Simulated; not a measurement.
# C4H13ClHfN2O: single points with varied inputs

Aim: run C4H13ClHfN2O under a spread of inputs, and see what each costs and gives.

Program: an electronic-structure code, Gaussian basis. Level of theory: the settings change from run to run. These are calculated values, not measurements.

## (1) The geometry

An earlier PBE0-D4 in a triple-zeta def2 set relaxation fixed the geometry. Hf takes a core potential in def2 sets; no spin-orbit term is included.

SMILES `C[N](C)[Hf]([OH])([Cl])[N](C)C`, 22 atoms, charge 0, spin multiplicity 1.

Atoms are counted from 1 here; the program's logs count them from 0.

Bond lengths: C1–N2 1.445 Å, C1–H10 1.098 Å, C1–H11 1.100 Å, C1–H12 1.099 Å, N2–C3 1.439 Å, N2–Hf4 2.025 Å, C3–H13 1.100 Å, C3–H14 1.100 Å, C3–H15 1.092 Å, Hf4–O5 1.932 Å, Hf4–Cl6 2.397 Å, Hf4–N7 2.016 Å, O5–H16 0.953 Å, N7–C8 1.440 Å, N7–C9 1.446 Å, C8–H17 1.099 Å, C8–H18 1.092 Å, C8–H19 1.099 Å and more. Angles: N2–C1–H10 111.2°, N2–C1–H11 112.0°, N2–C1–H12 111.8°, H10–C1–H11 107.2°, H10–C1–H12 106.5°, H11–C1–H12 107.9°, C1–N2–C3 112.7°, C1–N2–Hf4 115.4°, C3–N2–Hf4 131.9°, N2–C3–H13 111.6°, N2–C3–H14 111.6°, N2–C3–H15 110.6°, H13–C3–H14 107.2°, H13–C3–H15 108.0°, H14–C3–H15 107.7°, N2–Hf4–O5 111.4°, N2–Hf4–Cl6 107.2°, N2–Hf4–N7 106.1° and more.

## (2) B2GP-PLYP/def2-mTZVPP

Input file in.yaml:

```yaml
crystal:
  periodic: [false, false, false]
  atoms:
    - {symbol: C, position_ang: [0.399248, -1.129321, -2.654737]}
    - {symbol: N, position_ang: [0.516141, -0.751071, -1.265386]}
    - {symbol: C, position_ang: [1.644256, -1.364033, -0.616065]}
    - {symbol: Hf, position_ang: [-0.909469, 0.518038, -0.587759]}
    - {symbol: O, position_ang: [-2.668247, -0.274787, -0.697440]}
    - {symbol: Cl, position_ang: [-0.730356, 2.536732, -1.868397]}
    - {symbol: N, position_ang: [-0.482008, 0.855756, 1.353625]}
    - {symbol: C, position_ang: [-1.225051, 0.559150, 2.551207]}
    - {symbol: C, position_ang: [0.752857, 1.561784, 1.610850]}
    - {symbol: H, position_ang: [-0.462136, -0.639798, -3.128570]}
    - {symbol: H, position_ang: [0.264358, -2.214045, -2.775872]}
    - {symbol: H, position_ang: [1.285233, -0.833032, -3.234050]}
    - {symbol: H, position_ang: [2.591260, -1.085751, -1.101740]}
    - {symbol: H, position_ang: [1.578027, -2.461895, -0.639311]}
    - {symbol: H, position_ang: [1.699283, -1.057360, 0.430368]}
    - {symbol: H, position_ang: [-3.262092, -0.931867, -1.048906]}
    - {symbol: H, position_ang: [-0.648441, -0.081439, 3.233846]}
    - {symbol: H, position_ang: [-2.153970, 0.040021, 2.306670]}
    - {symbol: H, position_ang: [-1.483830, 1.474479, 3.102300]}
    - {symbol: H, position_ang: [1.436889, 0.970549, 2.236514]}
    - {symbol: H, position_ang: [0.576494, 2.520607, 2.117289]}
    - {symbol: H, position_ang: [1.281545, 1.787264, 0.675575]}
basis:
  gaussian: {orbitals: def2-mTZVPP}
hamiltonian: {xc: {name: B2GP-PLYP}}
```

Run with:

```console
$ dft run in.yaml --threads 4 --pin off --events-out ev --progress --plain --max-ram 46080MiB --backend cuda --devices 0, --max-vram 37GiB
```

Standard output:

```text
Functional definition: B2GP-PLYP
  name "B2GP-PLYP"
  cite "Karton, Tarnopolsky, Lamère, Schatz & Martin, J. Phys. Chem. A 112, 12868 (2008) doi:10.1021/jp801805p"
  cite "Becke, Phys. Rev. A 38, 3098 (1988) doi:10.1103/PhysRevA.38.3098"
  cite "Lee, Yang & Parr, Phys. Rev. B 37, 785 (1988) doi:10.1103/PhysRevB.37.785"
  parameter a = 0.65
  parameter c = 0.36
  exchange = (1 - a)*b88_x + a*exact_x
  correlation = (1 - c)*lyp_c + c*(mp2_os + mp2_ss)
2622 factors; integrals over basis functions are off by at most 1.2e-3 eV
mean field evaluation 1: about -23173.7016 eV, gradient 8.0e1 eV
mean field evaluation 2: about -23173.7841 eV, gradient 8.0e1 eV
mean field evaluation 4: about -23186.1373 eV, gradient 9.2e0 eV
mean field evaluation 8: about -23186.3394 eV, gradient 6.8e-1 eV
mean field evaluation 16: about -23186.3403 eV, gradient 7.2e-4 eV
mean field -23186.34034897 eV, -852.0822915588 hartree, gradient 6.6e-6 eV, S^2 0.000000; 0 other end points of the search recorded, 0 dependent functions left out
12 core orbitals not correlated: weight in the atoms' cores, before any rotation towards them, 1.000 or more for the frozen orbitals, at most 0.000 for the correlated occupied ones
reference -23186.34052166 eV, -852.0822979050 hartree; 32, 32 occupied and 232, 232 virtual orbitals, 2622 factors
second order -51.29544756 eV of doubles, -0.00000000 eV of singles
Total energy: -23204.80688278 eV, -852.7609241592 hartree
```

Wall time 3 s (1 × H100 (card shared with other runs) with 4 threads of AMD EPYC 7R13, shared host); peak host memory 1.5 GiB.

## (3) wB97/def2-TZVPP

Options: charge +1, multiplicity 2, atoms shaken by 0.03 Å.

Input file in.yaml:

```yaml
crystal:
  periodic: [false, false, false]
  atoms:
    - {symbol: C, position_ang: [0.438739, -1.115956, -2.678352]}
    - {symbol: N, position_ang: [0.493824, -0.791206, -1.254502]}
    - {symbol: C, position_ang: [1.669124, -1.347622, -0.608283]}
    - {symbol: Hf, position_ang: [-0.936900, 0.533231, -0.580982]}
    - {symbol: O, position_ang: [-2.676373, -0.243269, -0.684580]}
    - {symbol: Cl, position_ang: [-0.746821, 2.566457, -1.864725]}
    - {symbol: N, position_ang: [-0.464837, 0.847207, 1.335946]}
    - {symbol: C, position_ang: [-1.193775, 0.589831, 2.523923]}
    - {symbol: C, position_ang: [0.726547, 1.561190, 1.589127]}
    - {symbol: H, position_ang: [-0.485642, -0.652333, -3.155069]}
    - {symbol: H, position_ang: [0.241735, -2.222061, -2.791213]}
    - {symbol: H, position_ang: [1.300979, -0.830155, -3.259870]}
    - {symbol: H, position_ang: [2.643613, -1.082809, -1.087438]}
    - {symbol: H, position_ang: [1.582345, -2.458155, -0.662150]}
    - {symbol: H, position_ang: [1.712906, -1.043607, 0.420635]}
    - {symbol: H, position_ang: [-3.271452, -0.852598, -1.045561]}
    - {symbol: H, position_ang: [-0.623437, -0.036805, 3.196050]}
    - {symbol: H, position_ang: [-2.205092, 0.091286, 2.305392]}
    - {symbol: H, position_ang: [-1.478142, 1.514769, 3.110575]}
    - {symbol: H, position_ang: [1.447325, 0.972867, 2.182979]}
    - {symbol: H, position_ang: [0.555435, 2.464846, 2.099279]}
    - {symbol: H, position_ang: [1.252302, 1.823949, 0.707038]}
basis:
  gaussian: {orbitals: def2-TZVPP}
total_charge: 1
magnetization: {spin_polarized: true, initial_magnetization: 1}
hamiltonian: {xc: {name: wB97}}
output: {forces: true}
```

Launched as before.

Standard output, shortened:

```text
Functional definition: wB97
  name "wB97"
  cite "Chai & Head-Gordon, J. Chem. Phys. 128, 084106 (2008) doi:10.1063/1.2834918"
  cite "Becke, J. Chem. Phys. 107, 8554 (1997) doi:10.1063/1.475007"
[...]
  # The coefficients of nought are those of the uniform gas.
[...]
      + integral(e_c_pw_opposite_spin*poly(b97_u_opposite, 1, cos1, cos2, cos3, cos4))
2600 factors; their error is unknown
821 factors; integrals over basis functions are off by at most 2.0e-5 eV
[...]
mean field -23216.81372739 eV, -853.2021675599 hartree, gradient 6.5e-5 eV, S^2 0.755759; 2 other end points of the search recorded, 0 dependent functions left out
[...]
reference -23216.81371230 eV, -853.2021670053 hartree; 44, 43 occupied and 453, 454 virtual orbitals, 2600 factors
Total energy: -23216.81371230 eV, -853.2021670053 hartree
[...]
Atom 12 at     2.643613    -1.082809    -1.087438 Å, force    -0.857228    -0.019025    -0.102426 eV/Å
Atom 13 at     1.582345    -2.458155    -0.662150 Å, force     0.070934     0.520725     0.035523 eV/Å
Atom 14 at     1.712906    -1.043607     0.420635 Å, force    -0.077412     0.114382     0.581414 eV/Å
Atom 15 at    -3.271452    -0.852598    -1.045561 Å, force    -1.474707    -1.072985    -0.596016 eV/Å
Atom 16 at    -0.623437    -0.036805     3.196050 Å, force     0.149886    -0.376766     0.325446 eV/Å
Atom 17 at    -2.205092     0.091286     2.305392 Å, force     1.517741     0.475312     0.237932 eV/Å
Atom 18 at    -1.478142     1.514769     3.110575 Å, force     0.518075    -0.620935    -0.738163 eV/Å
Atom 19 at     1.447325     0.972867     2.182979 Å, force    -0.196208     0.031859     0.057702 eV/Å
Atom 20 at     0.555435     2.464846     2.099279 Å, force    -0.349935     1.383120     0.842857 eV/Å
Atom 21 at     1.252302     1.823949     0.707038 Å, force     0.613157     0.346497    -1.395688 eV/Å
Dipole moment:     0.893912    -1.498100    -0.255611 e Å
```

Run time: 8.6 s. Hardware: 1 × H100 (card shared with other runs) with 4 threads of AMD EPYC 7R13, shared host; peak host memory 1.5 GiB.

Largest force 4.403 eV/Å, ⟨S²⟩ 0.756.

## (4) r2SCAN/def2-SVPD

Options: D3(BJ) dispersion.

Input file in.yaml:

```yaml
crystal:
  periodic: [false, false, false]
  atoms:
    - {symbol: C, position_ang: [0.399248, -1.129321, -2.654737]}
    - {symbol: N, position_ang: [0.516141, -0.751071, -1.265386]}
    - {symbol: C, position_ang: [1.644256, -1.364033, -0.616065]}
    - {symbol: Hf, position_ang: [-0.909469, 0.518038, -0.587759]}
    - {symbol: O, position_ang: [-2.668247, -0.274787, -0.697440]}
    - {symbol: Cl, position_ang: [-0.730356, 2.536732, -1.868397]}
    - {symbol: N, position_ang: [-0.482008, 0.855756, 1.353625]}
    - {symbol: C, position_ang: [-1.225051, 0.559150, 2.551207]}
    - {symbol: C, position_ang: [0.752857, 1.561784, 1.610850]}
    - {symbol: H, position_ang: [-0.462136, -0.639798, -3.128570]}
    - {symbol: H, position_ang: [0.264358, -2.214045, -2.775872]}
    - {symbol: H, position_ang: [1.285233, -0.833032, -3.234050]}
    - {symbol: H, position_ang: [2.591260, -1.085751, -1.101740]}
    - {symbol: H, position_ang: [1.578027, -2.461895, -0.639311]}
    - {symbol: H, position_ang: [1.699283, -1.057360, 0.430368]}
    - {symbol: H, position_ang: [-3.262092, -0.931867, -1.048906]}
    - {symbol: H, position_ang: [-0.648441, -0.081439, 3.233846]}
    - {symbol: H, position_ang: [-2.153970, 0.040021, 2.306670]}
    - {symbol: H, position_ang: [-1.483830, 1.474479, 3.102300]}
    - {symbol: H, position_ang: [1.436889, 0.970549, 2.236514]}
    - {symbol: H, position_ang: [0.576494, 2.520607, 2.117289]}
    - {symbol: H, position_ang: [1.281545, 1.787264, 0.675575]}
basis:
  gaussian: {orbitals: def2-SVPD}
hamiltonian: {xc: {name: r2SCAN}, dispersion: d3bj}
output: {forces: true}
```

Launched as before.

Standard output, shortened:

```text
Warning: the engine holds no damping parameters fitted to this dispersion correction and functional, so the run takes those fitted to r2scan beside the three-body term, which d3bj leaves out (hamiltonian.dispersion, under Limitations)
Functional definition: r2SCAN
  name "r2SCAN"
  cite "Furness, Kaplan, Ning, Perdew & Sun, J. Phys. Chem. Lett. 11, 8208 (2020) doi:10.1021/acs.jpclett.0c02405"
  cite "Furness, Kaplan, Ning, Perdew & Sun, J. Phys. Chem. Lett. 11, 9248 (2020) doi:10.1021/acs.jpclett.0c03077"
  parent r2scan
[...]
2639 factors; their error is unknown
[...]
mean field -23206.54426375 eV, -852.8247717323 hartree, gradient 1.6e-5 eV, S^2 0.000000; 0 other end points of the search recorded, 0 dependent functions left out
[...]
reference -23206.54428545 eV, -852.8247725294 hartree; 44, 44 occupied and 265, 265 virtual orbitals, 2639 factors
Total energy: -23206.73237764 eV, -852.8316847900 hartree
[...]
Atom 11 at     1.285233    -0.833032    -3.234050 Å, force     0.208377     0.070864    -0.134412 eV/Å
Atom 12 at     2.591260    -1.085751    -1.101740 Å, force     0.217382     0.062461    -0.116168 eV/Å
Atom 13 at     1.578027    -2.461895    -0.639311 Å, force    -0.013448    -0.251842    -0.006756 eV/Å
Atom 14 at     1.699283    -1.057360     0.430368 Å, force     0.013634     0.065531     0.240087 eV/Å
Atom 15 at    -3.262092    -0.931867    -1.048906 Å, force    -0.210921    -0.167521    -0.076567 eV/Å
Atom 16 at    -0.648441    -0.081439     3.233846 Å, force     0.136090    -0.142648     0.157696 eV/Å
Atom 17 at    -2.153970     0.040021     2.306670 Å, force    -0.210579    -0.118883    -0.047735 eV/Å
Atom 18 at    -1.483830     1.474479     3.102300 Å, force    -0.053767     0.212347     0.127196 eV/Å
Atom 19 at     1.436889     0.970549     2.236514 Å, force     0.157628    -0.140460     0.149916 eV/Å
Atom 20 at     0.576494     2.520607     2.117289 Å, force    -0.043172     0.221217     0.115911 eV/Å
Atom 21 at     1.281545     1.787264     0.675575 Å, force     0.113310     0.040915    -0.205804 eV/Å
Dipole moment:     0.080956    -0.641259     0.315840 e Å
```

Wall time 3.4 s (1 × H100 (card shared with other runs) with 4 threads of AMD EPYC 7R13, shared host).

Largest force 0.307 eV/Å, dipole 3.46 D.

## (5) SPW92/def2-mTZVPP

Options: high accuracy.

in.yaml: that of step 4 with these lines changed.

```diff
@@ -26,4 +26,4 @@
 basis:
-  gaussian: {orbitals: def2-SVPD}
-hamiltonian: {xc: {name: r2SCAN}, dispersion: d3bj}
-output: {forces: true}
+  gaussian: {orbitals: def2-mTZVPP}
+hamiltonian: {xc: {name: SPW92}}
+accuracy: high
```

Same command.

Standard output:

```text
Functional definition: SPW92
  name "SPW92"
  cite "Dirac, Proc. Camb. Phil. Soc. 26, 376 (1930) doi:10.1017/S0305004100016108"
  cite "Slater, Phys. Rev. 81, 385 (1951) doi:10.1103/PhysRev.81.385"
  cite "Perdew & Wang, Phys. Rev. B 45, 13244 (1992) doi:10.1103/PhysRevB.45.13244"
  exchange = slater_x
  correlation = pw_c
6045 factors; integrals over basis functions are off by at most 1.8e-6 eV
mean field evaluation 1: about -23065.5704 eV, gradient 1.3e2 eV
mean field evaluation 2: about -22840.8979 eV, gradient 3.2e2 eV
mean field evaluation 4: about -23099.2888 eV, gradient 3.2e1 eV
mean field evaluation 8: about -23101.8372 eV, gradient 7.2e-1 eV
mean field evaluation 16: about -23101.8327 eV, gradient 2.0e-3 eV
mean field -23101.83271298 eV, -848.9766932172 hartree, gradient 4.5e-8 eV, S^2 0.000000; 0 other end points of the search recorded, 0 dependent functions left out
reference -23101.83271808 eV, -848.9766934047 hartree; 44, 44 occupied and 232, 232 virtual orbitals, 6045 factors
Total energy: -23101.83271808 eV, -848.9766934047 hartree
```

Wall time 8 s (1 × H100 (card shared with other runs) with 4 threads of AMD EPYC 7R13, shared host); peak host memory 1.5 GiB.

[end of part 1 of 2]
